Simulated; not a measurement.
# YSi2: stress in a strained cell, part 2 of 2

YSi2 is deformed so: equal xy, yz and zx engineering shear strains of -2 %. What stress and forces result, by LAPW, PAW and all-electron datasets made for the crystal?

DFT PBEsol; a database cell (COD). «Crystal datasets» are all-electron PAW datasets made for this crystal. Earlier steps stand in the parts before.

### 5 All-electron PAW on datasets made for the crystal

input.yaml

```yaml
crystal:
  lattice:
    - [3.8300011707, -0.0383000117, -0.0383000117]
    - [-1.9481693684, 3.3360283162, -0.0140187772]
    - [-0.0414, -0.0414, 4.14]
  atoms:
    - { symbol: "Y", position: [0.0, 0.0, 0.0] }
    - { symbol: Si, position: [0.3333333333, 0.6666666667, 0.5] }
    - { symbol: Si, position: [0.6666666667, 0.3333333333, 0.5] }
kpoints:
  mp_grid: { grid: [12, 12, 10] }
scf:
  occupations: { method: fermi_dirac, width: 0.05 }
hamiltonian:
  xc: pbesol
  pseudopotentials: { kind: all_electron, datasets: crystal }
output:
  forces: true
  stress: true
  eigenvalues: true
  efg: { contact_densities: true }
```

Launch:

```bash
dft run input.yaml --threads 1 --pin off --max-ram 4096MiB --backend cpu --events-out ev --progress --plain --runs-dir out
```

Standard output:

```text
hamiltonian.pseudopotentials.datasets: crystal makes datasets for this crystal and solves the spheres of its atoms anew in each pass: cutoff 220.0 eV, the density's 880.0 eV; for an error of 0.50 meV an atom under PBE, 1.5 meV for the cell; an energy difference from a run of another recipe may be off by several times the error for the cell, under r2SCAN by more, where some 0.1 meV an atom stays at smaller errors; Si in spheres of 1.095 Å, 4 of its electrons in bands; Y in spheres of 1.376 Å, 11 of its electrons in bands
Y: output.efg is read without spin–orbit coupling, which moves field gradients at and beside such atoms by some per cent and up to a factor of two; PAW files take it under magnetization.noncollinear and magnetization.spin_orbit
Engine: dft
Pseudopotentials: kind: all_electron
Pseudopotential: Y, paw, valence charge 11, recommended cutoff 220 eV (normal), Koelling and Harmon's equation, gaussian nucleus
Pseudopotential: Si, paw, valence charge 4, recommended cutoff 220 eV (normal), Koelling and Harmon's equation, gaussian nucleus
Functional definition: PBEsol
  exchange = pbesol_x
  correlation = pbesol_c
Crystal: 3 atoms, lattice volume = 52.577 Å³
Basis set: ecut = 220 eV, 391 PW (Γ), exchange–correlation on 40×40×48 points (8 copies of the dense FFT grid, shifted against one another)
Bands: 14, of which v1, the nominal top of the filled ones, is band 10 counted from 1 (9 counted from 0)
Symmetry: 2 space group operations
Space group: P-1 (ITA 2), of the structure as read, at distance tolerance 3.7e-5 Å
k-points: 724 of 1440
Non-local potential: Y, projectors of the file, l = 0: 2, l = 1: 2, l = 2: 2
Non-local potential: Si, projectors of the file, l = 0: 1, l = 1: 1
PAW form: soft (Blöchl's): semilocal exchange-correlation on the pseudo side does not see the compensation charge
PAW one-centre angular grid: Y, 590 points (default); XC on its mesh's 1893 points in the sphere
PAW one-centre angular grid: Si, 110 points (default); XC on its mesh's 1925 points in the sphere
Initial density: superposition of atomic densities (neutral atoms: chi_scale 0, normalization atom)
Initial wavefunctions: pseudopotential atomic-orbital guess
Functional: x = pbesol(κ = 0.804, μ = 0.12345679012345678), c = pbesol(β = 0.046)
iter 1 solved again at ethr=3.88e-3 eV; its pass at ethr=1.00e-1 eV (dr2=7.37e-1 eV) is discarded
SCF iter   1: F=—  HF=-107823.460666 eV  |F-HF|=—  |Δ(HF+E_count)|=         —  Δρ=3.26e-2  dr2=9.69e-1  ethr=3.88e-3  ⟨swp⟩=4.0  Hψ=62029  notcnv=0
preconditioner: auto → none  [metal: Δε(μ)=0.005 eV  Ē_g=8.122 eV  σ=0.050 eV  W_gap=0.03  n_scr=8 (ndim 8)  ℏωp=17.0 eV  f_vac=0.005  D(μ)=1.51/eV (n_scr^D=8)  sad-step TF]
SCF iter   2: F=—  HF=-107823.286539 eV  |F-HF|=—  |Δ(HF+E_count)|=   1.74e-1  Δρ=1.92e-2  dr2=3.18e-1  ethr=3.88e-3  ⟨swp⟩=2.7  Hψ=21054  notcnv=0  defer=14
SCF iter   3: F=—  HF=-107823.239884 eV  |F-HF|=—  |Δ(HF+E_count)|=   4.67e-2  Δρ=6.57e-3  dr2=5.30e-2  ethr=1.68e-3  ⟨swp⟩=4.4  Hψ=29490  notcnv=0  defer=50
iter 4 solved again at ethr=1.29e-5 eV; its pass at ethr=2.79e-4 eV (dr2=2.46e-3 eV) is discarded
SCF iter   4: F=—  HF=-107823.228064 eV  |F-HF|=—  |Δ(HF+E_count)|=   1.18e-2  Δρ=1.44e-3  dr2=2.54e-3  ethr=1.29e-5  ⟨swp⟩=2.2  Hψ=56692  notcnv=0  defer=42
SCF iter   5: F=—  HF=-107823.227467 eV  |F-HF|=—  |Δ(HF+E_count)|=   5.96e-4  Δρ=3.75e-4  dr2=1.68e-4  ethr=1.29e-5  ⟨swp⟩=2.9  Hψ=18557  notcnv=0  defer=18
SCF iter   6: F=—  HF=-107823.227445 eV  |F-HF|=—  |Δ(HF+E_count)|=   2.25e-5  Δρ=9.65e-5  dr2=9.69e-6  ethr=8.85e-7  ⟨swp⟩=3.7  Hψ=22163  notcnv=0  defer=6
SCF iter   7: F=—  HF=-107823.227442 eV  |F-HF|=—  |Δ(HF+E_count)|=   3.13e-6  Δρ=2.53e-5  dr2=8.17e-7  ethr=5.10e-8  ⟨swp⟩=3.0  Hψ=19137  notcnv=0  defer=4
SCF iter   8: F=-107823.227441 eV  HF=-107823.227442 eV  |F-HF|=5.92e-8  |Δ(HF+E_count)|=   2.54e-7  Δρ=6.81e-6  dr2=7.06e-8  ethr=4.30e-9  ⟨swp⟩=3.4  Hψ=21399  notcnv=0  defer=2
SCF 1 converged in 8 iterations: F = -107823.227436 eV  dr2 = 7.06e-8
  Residual-converged pass: ⟨swp⟩=4.5  Hψ=27237  notcnv=0  max |occ|·‖R‖ = 6.4e-6 eV (tolerance 6.5e-6 eV)  dr2=7.64e-8  dr2_onsite=1.07e-8  max |Δocc| = 2.1e-8
SCF converged after 8 iterations
Free energy (F): -107823.227436 eV
Harris-Foulkes:  -107823.227436 eV  (|F-HF|=5.92e-8)
Internal energy: -107823.214064 eV  (E = F + TS)
E sigma→0 (E₀):  -107823.220750 eV
Entropy (-TS):   -0.013372 eV (-4.457 meV/atom)
Past the cutoff: the bands carry plane waves up to 1.75 times it, of which those up to 1.5 times it add -0.000218 eV an atom, each by itself; the spheres take 0.000167 eV an atom off the energy for waves past 1.75 times it
By the cutoff:   a pressure is off by up to 0.006 GPa (1.2 times the spheres' own share and the shells' term, over an atom's volume, and 0.004 GPa: a bound that held against runs at twice the plane waves)
Past the cutoffs: a stress includes 0.0015 GPa for waves and charges beyond them, in addition to the slope of what the spheres take
In the spheres:  the bands' charges fall short by 1.6e-7 e at most (sound up to 1e-3)
Fermi energy:    13.939895 eV
--- Per-component energies (eV) ---
  The terms above E_closure are by the made datasets' own strengths, without shells solved beside the bands.
--- Forces (eV/Å), atoms counted from 1 ---
  atom   1  Y      0.00000000     0.00000000     0.00000000
  atom   2  Si     0.35084287     0.01079878    -0.01109976
  atom   3  Si    -0.35084287    -0.01079878     0.01109976
  max |Σ_I F_I| component: 0.00e0 eV/Å
--- Stress (GPa, compression-positive) ---
       15.353704       1.233548       1.446490
        1.233548      15.139836       1.441498
        1.446490       1.441498      -2.099616
  P = ⅓ Tr σ = 9.4646 GPa (94.646 kbar)
--- PAW observables at the nuclei: V_zz in 10²¹ V/m², potentials from the cell's mean, atoms counted from 1 ---
  atom   1  Y  V_zz =    -1.770086   η = 0.0679   by run symmetry: allowed
            electrostatic potential = -5715.802113 V   contact ρ = 443206.047839 e/Å³
  atom   2  Si V_zz =    -0.928593   η = 0.5808   by run symmetry: allowed
            electrostatic potential = -1362.886369 V   contact ρ = 12769.278130 e/Å³
  atom   3  Si V_zz =    -0.928593   η = 0.5808   by run symmetry: allowed
            electrostatic potential = -1362.886369 V   contact ρ = 12769.278130 e/Å³
--- Band table (eV; the first three rows and the last of 724) ---
  k-point 0: bands = ["-28.4895", "-8.6342", "-8.4758", "-8.4552", "0.9794", "10.5168", "10.6296", "10.7616", "11.8785", "14.0566", "15.0256", "15.2819", "16.4361"]
  k-point 1: bands = ["-28.4890", "-8.6513", "-8.4747", "-8.4542", "1.0589", "10.0845", "10.5705", "10.6811", "12.5493", "14.1012", "14.5716", "14.7756", "16.8272"]
  k-point 2: bands = ["-28.4878", "-8.6956", "-8.4719", "-8.4514", "1.2772", "9.1032", "10.7231", "10.8270", "13.5493", "13.8537", "14.0427", "14.3925", "16.0724"]
  k-point 723: bands = ["-28.4643", "-8.7379", "-8.7066", "-8.5055", "3.3215", "5.7105", "9.2450", "10.3642", "10.5416", "13.7205", "16.6065", "18.0895", "18.1588"]
```

Wall time 66 s (1 thread of Arm Neoverse V2, shared host); peak memory 1.3 GiB.

This run gives: pressure 9.46 GPa; no gap; largest force 0.351 eV/Å; Vzz Y1 -1.77 (η = 0.07), Si2 -0.93 (η = 0.58) (10²¹ V/m²).

### 6 Stress and forces compared

Stress (GPa, compression positive):

| method | xx | yy | zz | yz | xz | xy |
| --- | --- | --- | --- | --- | --- | --- |
| LAPW | 15.36 | 15.15 | -2.10 | 1.44 | 1.45 | 1.23 |
| PAW | 15.44 | 15.22 | -2.09 | 1.44 | 1.45 | 1.24 |
| crystal datasets | 15.35 | 15.14 | -2.10 | 1.44 | 1.45 | 1.23 |

Forces (eV/Å):

```
atom  LAPW x  LAPW y  LAPW z   PAW x   PAW y   PAW z  crystal datasets x  crystal datasets y  crystal datasets z
  Y1   0.000   0.000   0.000   0.000   0.000   0.000               0.000               0.000               0.000
 Si2   0.351   0.011  -0.011   0.352   0.011  -0.011               0.351               0.011              -0.011
 Si3  -0.351  -0.011   0.011  -0.352  -0.011   0.011              -0.351              -0.011               0.011
```

| method | pressure (GPa) | largest force (eV/Å) | Vzz Y1 (10²¹ V/m²) | Vzz Si2 (10²¹ V/m²) | SCF cycles, by the record's count |
| --- | --- | --- | --- | --- | --- |
| LAPW | 9.47 | 0.351 | – | – | 8 |
| PAW | 9.52 | 0.352 | -1.79 | -0.83 | 7 |
| crystal datasets | 9.46 | 0.351 | -1.77 | -0.93 | 8 |

### 7 Results

The summary covers parts 1 to 2.

| quantity | value |
| --- | --- |
| pressure | LAPW 9.47, PAW 9.52, crystal datasets 9.46 GPa |
| largest shear or deviatoric stress (LAPW) | 11.57 GPa |

The largest part of the stress beyond the pressure is 11.57 GPa in size, in the zz component; the atoms are carried along and not relaxed. No run of the undeformed cell stands beside it, so pressure and stress hold what the given cell had before the change, as far as its symmetry allows. PAW: stress within 0.08 GPa of LAPW, forces within 1 meV/Å. Crystal datasets: stress within 0.01 GPa of LAPW, forces within 1 meV/Å.
